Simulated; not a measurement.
# C9H18O: a spread of methods and bases

How do the results and run time of C9H18O respond when the settings are drawn wide?

Method: the settings change from run to run; program: unnamed code, Gaussian basis.

### 1 The geometry

The geometry comes from an earlier relaxation with PBE0-D4 in a triple-zeta def2 set; it is a stationary point, not always the lowest conformer.

SMILES `CCCCC(=O)CCCC`, 28 atoms, charge 0, spin multiplicity 1.

Atoms are counted from 1 here; the program's logs count them from 0.

Bond lengths: C1–C2 1.518 Å, C1–H11 1.094 Å, C1–H12 1.093 Å, C1–H13 1.092 Å, C2–C3 1.521 Å, C2–H14 1.094 Å, C2–H15 1.097 Å, C3–C4 1.516 Å, C3–H16 1.095 Å, C3–H17 1.094 Å, C4–C5 1.512 Å, C4–H18 1.097 Å, C4–H19 1.099 Å, C5–O6 1.207 Å, C5–C7 1.509 Å, C7–C8 1.528 Å, C7–H20 1.095 Å, C7–H21 1.093 Å and more. Angles: C2–C1–H11 111.2°, C2–C1–H12 110.9°, C2–C1–H13 111.6°, H11–C1–H12 107.6°, H11–C1–H13 107.7°, H12–C1–H13 107.7°, C1–C2–C3 112.7°, C1–C2–H14 109.6°, C1–C2–H15 109.7°, C3–C2–H14 109.1°, C3–C2–H15 109.1°, H14–C2–H15 106.6°, C2–C3–C4 113.0°, C2–C3–H16 109.4°, C2–C3–H17 109.3°, C4–C3–H16 109.3°, C4–C3–H17 108.8°, H16–C3–H17 106.9° and more.

### 2 B3LYP5/def2-mTZVPP

Options: density fitting with cc-pVTZ-jkfit.

File in.yaml:

```yaml
crystal:
  periodic: [false, false, false]
  atoms:
    - {symbol: C, position_ang: [-3.012261, -2.527485, -1.475235]}
    - {symbol: C, position_ang: [-2.073685, -1.445989, -0.971039]}
    - {symbol: C, position_ang: [-2.484770, -0.900423, 0.387909]}
    - {symbol: C, position_ang: [-1.541061, 0.165439, 0.908461]}
    - {symbol: C, position_ang: [-0.198017, -0.358762, 1.362646]}
    - {symbol: O, position_ang: [-0.002701, -1.530956, 1.575156]}
    - {symbol: C, position_ang: [0.903474, 0.660072, 1.519242]}
    - {symbol: C, position_ang: [1.695771, 0.779749, 0.217718]}
    - {symbol: C, position_ang: [2.818642, 1.800167, 0.302882]}
    - {symbol: C, position_ang: [3.612122, 1.907382, -0.987429]}
    - {symbol: H, position_ang: [-4.035611, -2.152086, -1.568210]}
    - {symbol: H, position_ang: [-3.033671, -3.376899, -0.787187]}
    - {symbol: H, position_ang: [-2.705283, -2.901285, -2.454677]}
    - {symbol: H, position_ang: [-1.057137, -1.845233, -0.903271]}
    - {symbol: H, position_ang: [-2.038183, -0.621679, -1.693992]}
    - {symbol: H, position_ang: [-3.496916, -0.486956, 0.322832]}
    - {symbol: H, position_ang: [-2.521692, -1.720978, 1.110693]}
    - {symbol: H, position_ang: [-1.377616, 0.955722, 0.165569]}
    - {symbol: H, position_ang: [-1.967415, 0.678995, 1.781187]}
    - {symbol: H, position_ang: [0.485441, 1.636248, 1.786350]}
    - {symbol: H, position_ang: [1.564230, 0.329691, 2.324178]}
    - {symbol: H, position_ang: [1.021095, 1.051419, -0.603326]}
    - {symbol: H, position_ang: [2.107239, -0.203309, -0.034146]}
    - {symbol: H, position_ang: [2.398575, 2.778840, 0.561913]}
    - {symbol: H, position_ang: [3.487303, 1.528877, 1.127463]}
    - {symbol: H, position_ang: [2.970712, 2.206080, -1.821342]}
    - {symbol: H, position_ang: [4.413658, 2.644668, -0.904541]}
    - {symbol: H, position_ang: [4.067761, 0.948705, -1.249823]}
basis:
  gaussian: {orbitals: def2-mTZVPP, fitting: {mean_field: cc-pVTZ-jkfit}}
hamiltonian: {xc: {name: B3LYP5}}
output: {forces: true}
```

Launch:

```bash
dft run in.yaml --threads 4 --pin off --events-out ev --progress --plain --max-ram 66560MiB --backend cuda --devices 0, --max-vram 37GiB
```

The program printed, shortened:

```text
Functional definition: B3LYP5
  name "B3LYP5"
  cite "Stephens, Devlin, Chabalowski & Frisch, J. Phys. Chem. 98, 11623 (1994) doi:10.1021/j100096a001"
  cite "Becke, Phys. Rev. A 38, 3098 (1988) doi:10.1103/PhysRevA.38.3098"
  cite "Lee, Yang & Parr, Phys. Rev. B 37, 785 (1988) doi:10.1103/PhysRevB.37.785"
  cite "Vosko, Wilk & Nusair, Can. J. Phys. 58, 1200 (1980) doi:10.1139/p80-159"
[...]
1330 factors; integrals over basis functions are off by at most 1.3e-1 eV
[...]
mean field -11670.73032370 eV, -428.8914286909 hartree, gradient 8.2e-5 eV, S^2 0.000000; 0 other end points of the search recorded, 0 dependent functions left out
[...]
reference -11670.73071023 eV, -428.8914428956 hartree; 40, 40 occupied and 245, 245 virtual orbitals, 1330 factors
Total energy: -11670.73071023 eV, -428.8914428956 hartree
Atom 0 at    -3.012261    -2.527485    -1.475235 Å, force    -0.152931    -0.187396    -0.099733 eV/Å
Atom 1 at    -2.073685    -1.445989    -0.971039 Å, force     0.193974     0.078705    -0.159058 eV/Å
Atom 2 at    -2.484770    -0.900423     0.387909 Å, force    -0.232057    -0.073209     0.146931 eV/Å
Atom 3 at    -1.541061     0.165439     0.908461 Å, force    -0.065611     0.254755     0.041365 eV/Å
Atom 4 at    -0.198017    -0.358762     1.362646 Å, force    -0.031655     0.265595     0.016513 eV/Å
Atom 5 at    -0.002701    -1.530956     1.575156 Å, force     0.103577    -0.525244     0.115979 eV/Å
[...]
Atom 12 at    -2.705283    -2.901285    -2.454677 Å, force    -0.001393    -0.015354    -0.021952 eV/Å
Atom 13 at    -1.057137    -1.845233    -0.903271 Å, force    -0.001253    -0.012309    -0.021913 eV/Å
Atom 14 at    -2.038183    -0.621679    -1.693992 Å, force     0.000370    -0.002678    -0.017974 eV/Å
Atom 15 at    -3.496916    -0.486956     0.322832 Å, force    -0.016945     0.007229     0.004050 eV/Å
Atom 16 at    -2.521692    -1.720978     1.110693 Å, force    -0.022325     0.001854     0.004006 eV/Å
Atom 17 at    -1.377616     0.955722     0.165569 Å, force    -0.024470     0.012302    -0.005138 eV/Å
Atom 18 at    -1.967415     0.678995     1.781187 Å, force    -0.028116     0.012813     0.008938 eV/Å
Atom 19 at     0.485441     1.636248     1.786350 Å, force     0.004214     0.016070     0.020888 eV/Å
Atom 20 at     1.564230     0.329691     2.324178 Å, force     0.006609     0.010511     0.021071 eV/Å
Atom 21 at     1.021095     1.051419    -0.603326 Å, force     0.006413     0.000869    -0.008521 eV/Å
Atom 22 at     2.107239    -0.203309    -0.034146 Å, force     0.007302    -0.004897    -0.009160 eV/Å
Atom 23 at     2.398575     2.778840     0.561913 Å, force     0.008942     0.017861     0.004053 eV/Å
Atom 24 at     3.487303     1.528877     1.127463 Å, force     0.017092     0.009258     0.007590 eV/Å
Atom 25 at     2.970712     2.206080    -1.821342 Å, force     0.003047     0.010328    -0.024309 eV/Å
Atom 26 at     4.413658     2.644668    -0.904541 Å, force     0.021550     0.014780    -0.007315 eV/Å
Atom 27 at     4.067761     0.948705    -1.249823 Å, force     0.019515    -0.009457    -0.015866 eV/Å
Dipole moment:    -0.032136     0.565370    -0.129983 e Å
```

It took 7.5 s on 1 × H100 (card shared with other runs) with 4 threads of AMD EPYC 7R13, shared host.

Largest force 0.548 eV/Å, dipole 2.79 D.

### 3 r2SCAN0/x2c-TZVPPall

Set apart from the defaults: density fitting with cc-pVTZ-jkfit, D3(BJ) dispersion, the search for lower states set to full.

Changes to in.yaml since step 2:

```diff
@@ -32,4 +32,4 @@
 basis:
-  gaussian: {orbitals: def2-mTZVPP, fitting: {mean_field: cc-pVTZ-jkfit}}
-hamiltonian: {xc: {name: B3LYP5}}
-output: {forces: true}
+  gaussian: {orbitals: x2c-TZVPPall, fitting: {mean_field: cc-pVTZ-jkfit}}
+hamiltonian: {xc: {name: r2SCAN0}, dispersion: d3bj}
+scf: {lower_state_search: full}
```

Same command.

The program printed, shortened:

```text
Warning: the engine holds no damping parameters fitted to this dispersion correction and functional, so the run takes those fitted to r2scan0 beside the three-body term, which d3bj leaves out (hamiltonian.dispersion, under Limitations)
Functional definition: r2SCAN0
  name "r2SCAN0"
  cite "Bursch, Neugebauer, Ehlert & Grimme, J. Chem. Phys. 156, 134105 (2022) doi:10.1063/5.0086040"
  cite "Furness, Kaplan, Ning, Perdew & Sun, J. Phys. Chem. Lett. 11, 8208 (2020) doi:10.1021/acs.jpclett.0c02405"
  cite "Furness, Kaplan, Ning, Perdew & Sun, J. Phys. Chem. Lett. 11, 9248 (2020) doi:10.1021/acs.jpclett.0c03077"
  parent r2scan
[...]
1330 factors; integrals over basis functions are off by at most 7.0e-1 eV
[...]
mean field -11675.94772615 eV, -429.0831646944 hartree, gradient 1.2e-5 eV, S^2 0.000000; 0 other end points of the search recorded, 0 dependent functions left out
reference -11675.94774100 eV, -429.0831652402 hartree; 40, 40 occupied and 522, 522 virtual orbitals, 1330 factors
Total energy: -11676.17645828 eV, -429.0915704451 hartree
Relativity: scalar
```

Run time: 9 s. Hardware: 1 × H100 (card shared with other runs) with 4 threads of AMD EPYC 7R13, shared host.

### 4 wB97X-V/6-31G*

Changes to in.yaml since step 3:

```diff
@@ -32,4 +32,4 @@
 basis:
-  gaussian: {orbitals: x2c-TZVPPall, fitting: {mean_field: cc-pVTZ-jkfit}}
-hamiltonian: {xc: {name: r2SCAN0}, dispersion: d3bj}
-scf: {lower_state_search: full}
+  gaussian: {orbitals: "6-31G*"}
+hamiltonian: {xc: {name: wB97X-V}}
+output: {forces: true}
```

Launch:

```bash
dft run in.yaml --threads 4 --pin off --events-out ev --progress --plain --max-ram 66560MiB --backend cpu
```

The program printed, shortened:

```text
Functional definition: wB97X-V
  name "wB97X-V"
  cite "Mardirossian & Head-Gordon, Phys. Chem. Chem. Phys. 16, 9904 (2014) doi:10.1039/C3CP54374A"
  cite "Becke, J. Chem. Phys. 107, 8554 (1997) doi:10.1063/1.475007"
  cite "Vydrov & Van Voorhis, J. Chem. Phys. 133, 244103 (2010) doi:10.1063/1.3521275"
[...]
      + integral(e_c_pw_opposite_spin*poly(b97_u_opposite, cos0, cos1)) + vv10(b, c)
2001 factors; integrals over basis functions are off by at most 1.2e-3 eV
534 factors; integrals over basis functions are off by at most 3.9e-6 eV
[...]
mean field -11671.34547710 eV, -428.9140351612 hartree, gradient 3.0e-5 eV, S^2 0.000000; 0 other end points of the search recorded, 0 dependent functions left out
[...]
reference -11671.34547511 eV, -428.9140350882 hartree; 40, 40 occupied and 146, 146 virtual orbitals, 2001 factors
Total energy: -11671.34547511 eV, -428.9140350882 hartree
[...]
Atom 18 at    -1.967415     0.678995     1.781187 Å, force    -0.088697     0.061414     0.104054 eV/Å
Atom 19 at     0.485441     1.636248     1.786350 Å, force    -0.049601     0.154328     0.058003 eV/Å
Atom 20 at     1.564230     0.329691     2.324178 Å, force     0.097477    -0.036824     0.121014 eV/Å
Atom 21 at     1.021095     1.051419    -0.603326 Å, force    -0.110985     0.042613    -0.134169 eV/Å
Atom 22 at     2.107239    -0.203309    -0.034146 Å, force     0.059040    -0.156903    -0.036005 eV/Å
Atom 23 at     2.398575     2.778840     0.561913 Å, force    -0.061689     0.144152     0.033361 eV/Å
Atom 24 at     3.487303     1.528877     1.127463 Å, force     0.101703    -0.039942     0.116888 eV/Å
Atom 25 at     2.970712     2.206080    -1.821342 Å, force    -0.098108     0.045136    -0.121613 eV/Å
Atom 26 at     4.413658     2.644668    -0.904541 Å, force     0.117197     0.109243     0.015127 eV/Å
Atom 27 at     4.067761     0.948705    -1.249823 Å, force     0.066614    -0.143890    -0.036200 eV/Å
Dipole moment:    -0.021452     0.526765    -0.111684 e Å
```

It took 12 s on 4 threads of AMD EPYC 7R13, shared host.

Largest force 0.907 eV/Å, dipole 2.59 D.

### 5 PBE/pcseg-2

Options: relativity set to none, high accuracy.

Changes to in.yaml since step 4:

```diff
@@ -32,4 +32,5 @@
 basis:
-  gaussian: {orbitals: "6-31G*"}
-hamiltonian: {xc: {name: wB97X-V}}
+  gaussian: {orbitals: pcseg-2}
+hamiltonian: {xc: {name: PBE}, pseudopotentials: {relativity: none}}
+accuracy: high
 output: {forces: true}
```

Launch:

```bash
dft run in.yaml --threads 4 --pin off --events-out ev --progress --plain --max-ram 66560MiB --backend cuda --devices 0, --max-vram 37GiB
```

The program printed, shortened:

```text
Functional definition: PBE
  name "PBE"
  cite "Perdew, Burke & Ernzerhof, Phys. Rev. Lett. 77, 3865 (1996) doi:10.1103/PhysRevLett.77.3865"
  parent pbe
[...]
10500 factors; integrals over basis functions are off by at most 1.1e-7 eV
[...]
mean field -11663.17999764 eV, -428.6139593258 hartree, gradient 3.0e-8 eV, S^2 0.000000; 0 other end points of the search recorded, 0 dependent functions left out
[...]
reference -11663.18000496 eV, -428.6139595950 hartree; 40, 40 occupied and 512, 512 virtual orbitals, 10500 factors
Total energy: -11663.18000496 eV, -428.6139595950 hartree
Atom 0 at    -3.012261    -2.527485    -1.475235 Å, force    -0.015367    -0.036308    -0.043346 eV/Å
Atom 1 at    -2.073685    -1.445989    -0.971039 Å, force    -0.009496    -0.015300    -0.035384 eV/Å
Atom 2 at    -2.484770    -0.900423     0.387909 Å, force    -0.050601     0.039681     0.007697 eV/Å
[...]
Atom 18 at    -1.967415     0.678995     1.781187 Å, force    -0.089260     0.124316     0.169494 eV/Å
Atom 19 at     0.485441     1.636248     1.786350 Å, force    -0.068714     0.209261     0.055926 eV/Å
Atom 20 at     1.564230     0.329691     2.324178 Å, force     0.141671    -0.058522     0.167208 eV/Å
Atom 21 at     1.021095     1.051419    -0.603326 Å, force    -0.127569     0.052242    -0.168160 eV/Å
Atom 22 at     2.107239    -0.203309    -0.034146 Å, force     0.086730    -0.198134    -0.058374 eV/Å
Atom 23 at     2.398575     2.778840     0.561913 Å, force    -0.078053     0.194948     0.060726 eV/Å
Atom 24 at     3.487303     1.528877     1.127463 Å, force     0.131510    -0.045399     0.169492 eV/Å
Atom 25 at     2.970712     2.206080    -1.821342 Å, force    -0.111951     0.059420    -0.170564 eV/Å
Atom 26 at     4.413658     2.644668    -0.904541 Å, force     0.162401     0.141691     0.000873 eV/Å
Atom 27 at     4.067761     0.948705    -1.249823 Å, force     0.096353    -0.179282    -0.062729 eV/Å
Dipole moment:    -0.025562     0.546572    -0.128005 e Å
```

Wall time 26 s (1 × H100 (card shared with other runs) with 4 threads of AMD EPYC 7R13, shared host); peak host memory 2.7 GiB.

Largest force 1.223 eV/Å, dipole 2.70 D.

### 6 B3LYP5/6-31G*

This run has finite nuclei.

Changes to in.yaml since step 5:

```diff
@@ -32,5 +32,3 @@
 basis:
-  gaussian: {orbitals: pcseg-2}
-hamiltonian: {xc: {name: PBE}, pseudopotentials: {relativity: none}}
-accuracy: high
-output: {forces: true}
+  gaussian: {orbitals: "6-31G*", nuclear_model: gaussian}
+hamiltonian: {xc: {name: B3LYP5}}
```

Launch:

```bash
dft run in.yaml --threads 4 --pin off --events-out ev --progress --plain --max-ram 66560MiB --backend cpu
```

The program printed, shortened:

```text
Functional definition: B3LYP5
  name "B3LYP5"
  cite "Stephens, Devlin, Chabalowski & Frisch, J. Phys. Chem. 98, 11623 (1994) doi:10.1021/j100096a001"
  cite "Becke, Phys. Rev. A 38, 3098 (1988) doi:10.1103/PhysRevA.38.3098"
  cite "Lee, Yang & Parr, Phys. Rev. B 37, 785 (1988) doi:10.1103/PhysRevB.37.785"
  cite "Vosko, Wilk & Nusair, Can. J. Phys. 58, 1200 (1980) doi:10.1139/p80-159"
[...]
2430 factors; their error is unknown
[...]
mean field -11666.70437646 eV, -428.7434778585 hartree, gradient 1.3e-5 eV, S^2 0.000000; 0 other end points of the search recorded, 0 dependent functions left out
reference -11666.70466718 eV, -428.7434885426 hartree; 40, 40 occupied and 146, 146 virtual orbitals, 2430 factors
Total energy: -11666.70466718 eV, -428.7434885426 hartree
```

Run time: 3.2 s. Hardware: 4 threads of AMD EPYC 7R13, shared host.

### 7 PBE/6-31++G**

This run has charge +1, multiplicity 2, atoms shaken by 0.08 Å, D3(BJ) with three-body dispersion.

File in.yaml:

```yaml
crystal:
  periodic: [false, false, false]
  atoms:
    - {symbol: C, position_ang: [-3.086612, -2.529039, -1.483212]}
    - {symbol: C, position_ang: [-1.972183, -1.472943, -0.949305]}
    - {symbol: C, position_ang: [-2.488564, -0.773401, 0.353716]}
    - {symbol: C, position_ang: [-1.672062, 0.036890, 0.923842]}
    - {symbol: C, position_ang: [-0.282660, -0.473917, 1.284904]}
    - {symbol: O, position_ang: [0.081677, -1.479682, 1.578103]}
    - {symbol: C, position_ang: [0.985848, 0.575832, 1.447580]}
    - {symbol: C, position_ang: [1.816521, 0.788660, 0.119689]}
    - {symbol: C, position_ang: [2.878772, 1.826857, 0.298740]}
    - {symbol: C, position_ang: [3.525247, 1.872094, -0.999731]}
    - {symbol: H, position_ang: [-4.089351, -2.075727, -1.555707]}
    - {symbol: H, position_ang: [-2.955574, -3.397012, -0.665129]}
    - {symbol: H, position_ang: [-2.735201, -2.809824, -2.494689]}
    - {symbol: H, position_ang: [-1.100256, -1.667797, -0.833308]}
    - {symbol: H, position_ang: [-2.058852, -0.583230, -1.642489]}
    - {symbol: H, position_ang: [-3.503674, -0.433637, 0.426989]}
    - {symbol: H, position_ang: [-2.621562, -1.749911, 1.119476]}
    - {symbol: H, position_ang: [-1.359017, 1.035341, 0.112188]}
    - {symbol: H, position_ang: [-1.922554, 0.598280, 1.820896]}
    - {symbol: H, position_ang: [0.458057, 1.603163, 1.801901]}
    - {symbol: H, position_ang: [1.619106, 0.190562, 2.371372]}
    - {symbol: H, position_ang: [0.982334, 1.094699, -0.500559]}
    - {symbol: H, position_ang: [2.106650, -0.150169, -0.048494]}
    - {symbol: H, position_ang: [2.262494, 2.733204, 0.482111]}
    - {symbol: H, position_ang: [3.586433, 1.564740, 1.148965]}
    - {symbol: H, position_ang: [2.900244, 2.182485, -1.863683]}
    - {symbol: H, position_ang: [4.471082, 2.604137, -0.985573]}
    - {symbol: H, position_ang: [4.158475, 1.012978, -1.309216]}
basis:
  gaussian: {orbitals: "6-31++G**"}
total_charge: 1
magnetization: {spin_polarized: true, initial_magnetization: 1}
hamiltonian: {xc: {name: PBE}, dispersion: d3bjatm}
```

Launch:

```bash
dft run in.yaml --threads 4 --pin off --events-out ev --progress --plain --max-ram 66560MiB --backend cuda --devices 0, --max-vram 37GiB
```

The program printed:

```text
Functional definition: PBE
  name "PBE"
  cite "Perdew, Burke & Ernzerhof, Phys. Rev. Lett. 77, 3865 (1996) doi:10.1103/PhysRevLett.77.3865"
  parent pbe
  parameter kappa = 0.804
  parameter beta = 0.06672455060314922
  exchange = pbe_x(kappa = kappa, mu = beta*pi^2/3)
  correlation = pbe_c(beta = beta)
3016 factors; their error is unknown
mean field evaluation 1: about -11597.0798 eV, gradient 9.8e1 eV
mean field evaluation 2: about -11428.6811 eV, gradient 1.8e2 eV
mean field evaluation 4: about -11638.1635 eV, gradient 3.7e1 eV
mean field evaluation 8: about -11645.7781 eV, gradient 1.5e0 eV
mean field evaluation 16: about -11645.5952 eV, gradient 5.2e-2 eV
mean field evaluation 32: about -11645.5952 eV, gradient 2.5e-5 eV
mean field -11645.59517115 eV, -427.9677288717 hartree, gradient 2.5e-5 eV, S^2 0.751691; 6 other end points of the search recorded, 0 dependent functions left out
reference -11645.59530514 eV, -427.9677337960 hartree; 40, 39 occupied and 258, 259 virtual orbitals, 3016 factors
Total energy: -11646.26606685 eV, -427.9923838342 hartree
```

Wall time 20 s (1 × H100 (card shared with other runs) with 4 threads of AMD EPYC 7R13, shared host).

⟨S²⟩ 0.752.

### 8 wB97X-V/6-31G

Set apart from the defaults: atoms shaken by 0.03 Å, finite nuclei, relativity set to scalar, the search for lower states set to light.

File in.yaml:

```yaml
crystal:
  periodic: [false, false, false]
  atoms:
    - {symbol: C, position_ang: [-3.006188, -2.482587, -1.523649]}
    - {symbol: C, position_ang: [-2.098146, -1.445679, -0.977419]}
    - {symbol: C, position_ang: [-2.466109, -0.879428, 0.407270]}
    - {symbol: C, position_ang: [-1.552522, 0.194782, 0.893568]}
    - {symbol: C, position_ang: [-0.176711, -0.352416, 1.309696]}
    - {symbol: O, position_ang: [-0.060915, -1.551149, 1.557110]}
    - {symbol: C, position_ang: [0.926839, 0.596014, 1.579180]}
    - {symbol: C, position_ang: [1.668012, 0.716240, 0.190803]}
    - {symbol: C, position_ang: [2.820773, 1.803631, 0.280490]}
    - {symbol: C, position_ang: [3.654320, 1.877403, -0.958369]}
    - {symbol: H, position_ang: [-4.062178, -2.174551, -1.556468]}
    - {symbol: H, position_ang: [-3.020642, -3.384265, -0.794030]}
    - {symbol: H, position_ang: [-2.673865, -2.834319, -2.511798]}
    - {symbol: H, position_ang: [-1.031616, -1.877530, -0.916287]}
    - {symbol: H, position_ang: [-2.030033, -0.667703, -1.702442]}
    - {symbol: H, position_ang: [-3.491079, -0.496279, 0.315768]}
    - {symbol: H, position_ang: [-2.520768, -1.735691, 1.123207]}
    - {symbol: H, position_ang: [-1.356895, 0.998964, 0.129209]}
    - {symbol: H, position_ang: [-1.951694, 0.656836, 1.773496]}
    - {symbol: H, position_ang: [0.488550, 1.661299, 1.793961]}
    - {symbol: H, position_ang: [1.520741, 0.376160, 2.360123]}
    - {symbol: H, position_ang: [0.964619, 1.029034, -0.567887]}
    - {symbol: H, position_ang: [2.089987, -0.136808, -0.055533]}
    - {symbol: H, position_ang: [2.409292, 2.821113, 0.594069]}
    - {symbol: H, position_ang: [3.514143, 1.528043, 1.104789]}
    - {symbol: H, position_ang: [2.944868, 2.173160, -1.864878]}
    - {symbol: H, position_ang: [4.435053, 2.680549, -0.923525]}
    - {symbol: H, position_ang: [4.086891, 0.971977, -1.234949]}
basis:
  gaussian: {orbitals: 6-31G, nuclear_model: gaussian}
hamiltonian: {xc: {name: wB97X-V}, pseudopotentials: {relativity: scalar}}
scf: {lower_state_search: light}
output: {forces: true}
```

Launch:

```bash
dft run in.yaml --threads 4 --pin off --events-out ev --progress --plain --max-ram 66560MiB --backend cpu
```

The program printed, shortened:

```text
Functional definition: wB97X-V
  name "wB97X-V"
  cite "Mardirossian & Head-Gordon, Phys. Chem. Chem. Phys. 16, 9904 (2014) doi:10.1039/C3CP54374A"
  cite "Becke, J. Chem. Phys. 107, 8554 (1997) doi:10.1063/1.475007"
  cite "Vydrov & Van Voorhis, J. Chem. Phys. 133, 244103 (2010) doi:10.1063/1.3521275"
[...]
      + integral(e_c_pw_opposite_spin*poly(b97_u_opposite, cos0, cos1)) + vv10(b, c)
1794 factors; integrals over basis functions are off by at most 1.9e-4 eV
603 factors; integrals over basis functions are off by at most 4.3e-6 eV
[...]
mean field -11671.64725405 eV, -428.9251252596 hartree, gradient 5.6e-5 eV, S^2 0.000000; 0 other end points of the search recorded, 0 dependent functions left out
[...]
reference -11671.64725205 eV, -428.9251251863 hartree; 40, 40 occupied and 86, 86 virtual orbitals, 1794 factors
Total energy: -11671.64725205 eV, -428.9251251863 hartree
[...]
Atom 18 at    -1.951694     0.656836     1.773496 Å, force    -0.364459     0.662949     0.793188 eV/Å
Atom 19 at     0.488550     1.661299     1.793961 Å, force     0.608295    -1.733252    -0.318586 eV/Å
Atom 20 at     1.520741     0.376160     2.360123 Å, force     2.400032    -1.396675     2.760232 eV/Å
Atom 21 at     0.964619     1.029034    -0.567887 Å, force    -0.404838     0.052962    -0.442940 eV/Å
Atom 22 at     2.089987    -0.136808    -0.055533 Å, force     2.071219    -4.795867    -1.358568 eV/Å
Atom 23 at     2.409292     2.821113     0.594069 Å, force     0.254369    -1.138234    -0.592604 eV/Å
Atom 24 at     3.514143     1.528043     1.104789 Å, force    -0.440060    -0.086287     0.014440 eV/Å
Atom 25 at     2.944868     2.173160    -1.864878 Å, force     1.415286    -0.490682     1.542502 eV/Å
Atom 26 at     4.435053     2.680549    -0.923525 Å, force    -0.485488    -0.652522     0.101699 eV/Å
Atom 27 at     4.086891     0.971977    -1.234949 Å, force     1.015733    -1.924894    -0.334900 eV/Å
Dipole moment:     0.049623     0.586645    -0.116734 e Å
```

Run time: 10 s. Hardware: 4 threads of AMD EPYC 7R13, shared host.

Largest force 6.421 eV/Å, dipole 2.88 D.

(Part 1 of 2 ends here.)
